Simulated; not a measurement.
**Molecular dynamics of ScCuO2**

The input (input.yaml):

```yaml
crystal:
  lattice:
    - [-3.268057, -5.660441, 0.0]
    - [4.902086, -2.83022, 0.0]
    - [0.0, 0.0, 11.53723]
  atoms:
    - { symbol: Sc, position: [0.75, 0.5, 0.0] }
    - { symbol: Sc, position: [0.75, 0.5, 0.5] }
    - { symbol: Cu, position: [0.5, 0.3333333, 0.25] }
    - { symbol: Cu, position: [0.5, 0.6666667, 0.75] }
    - { symbol: O, position: [0.5, 0.3333333, 0.08984] }
    - { symbol: O, position: [0.5, 0.6666667, 0.58984] }
    - { symbol: O, position: [0.5, 0.3333333, 0.41016] }
    - { symbol: O, position: [0.5, 0.6666667, 0.91016] }
    - { symbol: Sc, position: [0.5, 0.0, 0.0] }
    - { symbol: Sc, position: [0.5, 0.0, 0.5] }
    - { symbol: Cu, position: [0.25, 0.8333333, 0.25] }
    - { symbol: Cu, position: [0.25, 0.1666667, 0.75] }
    - { symbol: O, position: [0.25, 0.8333333, 0.08984] }
    - { symbol: O, position: [0.25, 0.1666667, 0.58984] }
    - { symbol: O, position: [0.25, 0.8333333, 0.41016] }
    - { symbol: O, position: [0.25, 0.1666667, 0.91016] }
    - { symbol: Sc, position: [0.25, 0.5, 0.0] }
    - { symbol: Sc, position: [0.25, 0.5, 0.5] }
    - { symbol: Cu, position: [0.0, 0.3333333, 0.25] }
    - { symbol: Cu, position: [0.0, 0.6666667, 0.75] }
    - { symbol: O, position: [0.0, 0.3333333, 0.08984] }
    - { symbol: O, position: [0.0, 0.6666667, 0.58984] }
    - { symbol: O, position: [0.0, 0.3333333, 0.41016] }
    - { symbol: O, position: [0.0, 0.6666667, 0.91016] }
    - { symbol: Sc, position: [0.0, 0.0, 0.0] }
    - { symbol: Sc, position: [0.0, 0.0, 0.5] }
    - { symbol: Cu, position: [0.75, 0.8333333, 0.25] }
    - { symbol: Cu, position: [0.75, 0.1666667, 0.75] }
    - { symbol: O, position: [0.75, 0.8333333, 0.08984] }
    - { symbol: O, position: [0.75, 0.1666667, 0.58984] }
    - { symbol: O, position: [0.75, 0.8333333, 0.41016] }
    - { symbol: O, position: [0.75, 0.1666667, 0.91016] }
basis:
  ecutwfc: 500.0
kpoints:
  mp_grid: { grid: [2, 2, 1] }
hamiltonian:
  xc: r2scan
scf:
  occupations: { method: fermi_dirac, width: 0.05 }
  lower_state_search: "off"
md:
  timestep: 1
  n_steps: 50
  ensemble: nvt_nose_hoover
  temperature: 1200.0
  initial_velocities: maxwell_boltzmann
  seed: 718577
  nose_hoover: { tau: 50.0, chain_length: 1 }
```

Run as:

```bash
$ dft run input.yaml --threads 4 --pin off --max-ram 10240MiB --backend cpu --events-out ev --progress --plain --runs-dir out
```

It starts from an unrelaxed structure (largest force component 0.14 eV/Å).

Output, in part (step lines):

```
md step     0: t =     0.00 fs  T =  1200.0 K  F+E_penalty+E_count = -79312.91328110 eV  E_kin = 4.808472 eV  conserved = -79308.10480914 eV  (12 SCF iters)
md step     1: t =     1.00 fs  T =  1195.8 K  F+E_penalty+E_count = -79312.89646517 eV  E_kin = 4.791629 eV  conserved = -79308.10483825 eV  (11 SCF iters)
md step     2: t =     2.00 fs  T =  1181.6 K  F+E_penalty+E_count = -79312.83951150 eV  E_kin = 4.734739 eV  conserved = -79308.10479334 eV  (11 SCF iters)
md step     3: t =     3.00 fs  T =  1157.7 K  F+E_penalty+E_count = -79312.74340380 eV  E_kin = 4.638831 eV  conserved = -79308.10467287 eV  (11 SCF iters)
md step     4: t =     4.00 fs  T =  1124.6 K  F+E_penalty+E_count = -79312.61035557 eV  E_kin = 4.506188 eV  conserved = -79308.10447762 eV  (11 SCF iters)
md step     5: t =     5.00 fs  T =  1083.2 K  F+E_penalty+E_count = -79312.44378735 eV  E_kin = 4.340314 eV  conserved = -79308.10421192 eV  (5 SCF iters)
md step     6: t =     6.00 fs  T =  1034.6 K  F+E_penalty+E_count = -79312.24826169 eV  E_kin = 4.145861 eV  conserved = -79308.10388137 eV  (4 SCF iters)
md step     7: t =     7.00 fs  T =   980.4 K  F+E_penalty+E_count = -79312.02937126 eV  E_kin = 3.928512 eV  conserved = -79308.10349163 eV  (3 SCF iters)
md step     8: t =     8.00 fs  T =   922.1 K  F+E_penalty+E_count = -79311.79357750 eV  E_kin = 3.694797 eV  conserved = -79308.10305827 eV  (4 SCF iters)
md step     9: t =     9.00 fs  T =   861.4 K  F+E_penalty+E_count = -79311.54799490 eV  E_kin = 3.451876 eV  conserved = -79308.10260085 eV  (3 SCF iters)
md step    10: t =    10.00 fs  T =   800.4 K  F+E_penalty+E_count = -79311.30012385 eV  E_kin = 3.207273 eV  conserved = -79308.10213630 eV  (11 SCF iters)
md step    11: t =    11.00 fs  T =   740.8 K  F+E_penalty+E_count = -79311.05753839 eV  E_kin = 2.968559 eV  conserved = -79308.10168489 eV  (5 SCF iters)
md step    12: t =    12.00 fs  T =   684.5 K  F+E_penalty+E_count = -79310.82754898 eV  E_kin = 2.743020 eV  conserved = -79308.10126981 eV  (4 SCF iters)
md step    13: t =    13.00 fs  T =   633.2 K  F+E_penalty+E_count = -79310.61684708 eV  E_kin = 2.537311 eV  conserved = -79308.10091360 eV  (4 SCF iters)
md step    14: t =    14.00 fs  T =   588.2 K  F+E_penalty+E_count = -79310.43115786 eV  E_kin = 2.357120 eV  conserved = -79308.10063573 eV  (4 SCF iters)
md step    15: t =    15.00 fs  T =   550.7 K  F+E_penalty+E_count = -79310.27493148 eV  E_kin = 2.206874 eV  conserved = -79308.10045213 eV  (4 SCF iters)
md step    16: t =    16.00 fs  T =   521.5 K  F+E_penalty+E_count = -79310.15109516 eV  E_kin = 2.089502 eV  conserved = -79308.10037475 eV  (3 SCF iters)
md step    17: t =    17.00 fs  T =   500.7 K  F+E_penalty+E_count = -79310.06088770 eV  E_kin = 2.006277 eV  conserved = -79308.10040797 eV  (4 SCF iters)
md step    18: t =    18.00 fs  T =   488.3 K  F+E_penalty+E_count = -79310.00379708 eV  E_kin = 1.956757 eV  conserved = -79308.10054831 eV  (4 SCF iters)
md step    19: t =    19.00 fs  T =   483.9 K  F+E_penalty+E_count = -79309.97761281 eV  E_kin = 1.938841 eV  conserved = -79308.10078482 eV  (4 SCF iters)
md step    20: t =    20.00 fs  T =   486.4 K  F+E_penalty+E_count = -79309.97859421 eV  E_kin = 1.948925 eV  conserved = -79308.10109847 eV  (10 SCF iters)
md step    21: t =    21.00 fs  T =   494.7 K  F+E_penalty+E_count = -79310.00174385 eV  E_kin = 1.982163 eV  conserved = -79308.10146737 eV  (5 SCF iters)
md step    22: t =    22.00 fs  T =   507.3 K  F+E_penalty+E_count = -79310.04116509 eV  E_kin = 2.032809 eV  conserved = -79308.10186603 eV  (4 SCF iters)
md step    23: t =    23.00 fs  T =   522.7 K  F+E_penalty+E_count = -79310.09048237 eV  E_kin = 2.094631 eV  conserved = -79308.10226389 eV  (4 SCF iters)
md step    24: t =    24.00 fs  T =   539.4 K  F+E_penalty+E_count = -79310.14329160 eV  E_kin = 2.161337 eV  conserved = -79308.10263221 eV  (3 SCF iters)
md step    25: t =    25.00 fs  T =   555.8 K  F+E_penalty+E_count = -79310.19360915 eV  E_kin = 2.227017 eV  conserved = -79308.10294365 eV  (4 SCF iters)
md step    26: t =    26.00 fs  T =   570.6 K  F+E_penalty+E_count = -79310.23629434 eV  E_kin = 2.286563 eV  conserved = -79308.10317463 eV  (4 SCF iters)
md step    27: t =    27.00 fs  T =   583.0 K  F+E_penalty+E_count = -79310.26741889 eV  E_kin = 2.336026 eV  conserved = -79308.10330920 eV  (4 SCF iters)
md step    28: t =    28.00 fs  T =   592.2 K  F+E_penalty+E_count = -79310.28455105 eV  E_kin = 2.372919 eV  conserved = -79308.10333471 eV  (5 SCF iters)
md step    29: t =    29.00 fs  T =   598.0 K  F+E_penalty+E_count = -79310.28693769 eV  E_kin = 2.396399 eV  conserved = -79308.10324819 eV  (4 SCF iters)
md step    30: t =    30.00 fs  T =   600.8 K  F+E_penalty+E_count = -79310.27555402 eV  E_kin = 2.407329 eV  conserved = -79308.10305749 eV  (11 SCF iters)
md step    31: t =    31.00 fs  T =   601.0 K  F+E_penalty+E_count = -79310.25299844 eV  E_kin = 2.408187 eV  conserved = -79308.10278241 eV  (4 SCF iters)
md step    32: t =    32.00 fs  T =   599.6 K  F+E_penalty+E_count = -79310.22322058 eV  E_kin = 2.402818 eV  conserved = -79308.10245134 eV  (4 SCF iters)
md step    33: t =    33.00 fs  T =   597.9 K  F+E_penalty+E_count = -79310.19108395 eV  E_kin = 2.396012 eV  conserved = -79308.10209769 eV  (4 SCF iters)
md step    34: t =    34.00 fs  T =   597.2 K  F+E_penalty+E_count = -79310.16180335 eV  E_kin = 2.392952 eV  conserved = -79308.10176347 eV  (4 SCF iters)
md step    35: t =    35.00 fs  T =   598.6 K  F+E_penalty+E_count = -79310.14031567 eV  E_kin = 2.398602 eV  conserved = -79308.10148884 eV  (4 SCF iters)
md step    36: t =    36.00 fs  T =   603.2 K  F+E_penalty+E_count = -79310.13067859 eV  E_kin = 2.417113 eV  conserved = -79308.10130461 eV  (4 SCF iters)
md step    37: t =    37.00 fs  T =   611.8 K  F+E_penalty+E_count = -79310.13558454 eV  E_kin = 2.451337 eV  conserved = -79308.10122573 eV  (4 SCF iters)
md step    38: t =    38.00 fs  T =   624.5 K  F+E_penalty+E_count = -79310.15607678 eV  E_kin = 2.502523 eV  conserved = -79308.10125419 eV  (4 SCF iters)
md step    39: t =    39.00 fs  T =   641.4 K  F+E_penalty+E_count = -79310.19149455 eV  E_kin = 2.570248 eV  conserved = -79308.10137902 eV  (4 SCF iters)
md step    40: t =    40.00 fs  T =   662.0 K  F+E_penalty+E_count = -79310.23964412 eV  E_kin = 2.652563 eV  conserved = -79308.10157610 eV  (12 SCF iters)
md step    41: t =    41.00 fs  T =   685.4 K  F+E_penalty+E_count = -79310.29714371 eV  E_kin = 2.746313 eV  conserved = -79308.10181530 eV  (5 SCF iters)
md step    42: t =    42.00 fs  T =   710.6 K  F+E_penalty+E_count = -79310.35985625 eV  E_kin = 2.847540 eV  conserved = -79308.10206658 eV  (5 SCF iters)
md step    43: t =    43.00 fs  T =   736.7 K  F+E_penalty+E_count = -79310.42333333 eV  E_kin = 2.951915 eV  conserved = -79308.10230559 eV  (4 SCF iters)
md step    44: t =    44.00 fs  T =   762.4 K  F+E_penalty+E_count = -79310.48320103 eV  E_kin = 3.055109 eV  conserved = -79308.10251558 eV  (3 SCF iters)
md step    45: t =    45.00 fs  T =   786.9 K  F+E_penalty+E_count = -79310.53545761 eV  E_kin = 3.153096 eV  conserved = -79308.10268527 eV  (4 SCF iters)
md step    46: t =    46.00 fs  T =   809.2 K  F+E_penalty+E_count = -79310.57666758 eV  E_kin = 3.242349 eV  conserved = -79308.10280843 eV  (4 SCF iters)
md step    47: t =    47.00 fs  T =   828.5 K  F+E_penalty+E_count = -79310.60406550 eV  E_kin = 3.319948 eV  conserved = -79308.10288485 eV  (4 SCF iters)
md step    48: t =    48.00 fs  T =   844.4 K  F+E_penalty+E_count = -79310.61558615 eV  E_kin = 3.383629 eV  conserved = -79308.10291501 eV  (4 SCF iters)
md step    49: t =    49.00 fs  T =   856.4 K  F+E_penalty+E_count = -79310.60985598 eV  E_kin = 3.431778 eV  conserved = -79308.10290662 eV  (4 SCF iters)
md step    50: t =    50.00 fs  T =   864.3 K  F+E_penalty+E_count = -79310.58614322 eV  E_kin = 3.463400 eV  conserved = -79308.10286433 eV  (12 SCF iters)
```

The run went to its last step. The conserved energy stayed within 0.14 meV per atom of its start (net change 0.061 meV per atom), so the integration is sound. The mean temperature of the second half is 44 % below the set value. A run of 0.05 ps of so small a system gives no equilibrium averages. Limits of this set-up: coarse k mesh.

Mean squared displacements from the first frame to the last, about the centre of mass: Sc 0.05 Å², Cu 0.06 Å², O 0.03 Å².

Last frame:

```xyz
32
Lattice="-3.2681 -5.6604 0.0000 4.9021 -2.8302 0.0000 0.0000 0.0000 11.5372" Properties=species:S:1:pos:R:3
Sc 0.004 -5.650 -0.282
Sc 0.169 -5.526 5.894
Cu 0.050 -3.753 3.024
Cu 1.709 -4.862 8.653
O -0.044 -3.820 1.141
O 1.776 -4.668 6.865
O 0.081 -3.576 4.889
O 1.606 -4.809 10.516
Sc -1.685 -3.088 0.267
Sc -1.597 -2.699 5.775
Cu 3.274 -3.668 2.808
Cu -0.150 -1.812 8.789
O 3.136 -3.897 0.996
O 0.061 -1.784 6.833
O 3.392 -3.734 4.681
O -0.076 -2.031 10.595
Sc 1.545 -2.818 0.081
Sc 1.799 -2.746 5.630
Cu 1.826 -1.014 2.838
Cu 3.345 -1.809 8.629
O 1.649 -0.892 0.943
O 3.392 -1.781 6.681
O 1.851 -0.866 4.722
O 3.318 -1.893 10.441
Sc -0.091 -0.141 0.036
Sc 0.120 -0.034 5.829
Cu 1.657 -6.656 2.882
Cu -2.155 -4.761 8.470
O 1.580 -6.767 1.099
O -1.697 -4.652 6.693
O 1.654 -6.539 4.710
O -1.829 -4.599 10.272
```

Time of the run: 12 min on 4 threads of Intel(R) Xeon(R) Platinum 8259CL CPU @ 2.50GHz (Skylake/Cascade Lake), on a shared host, peak memory 3 GiB.
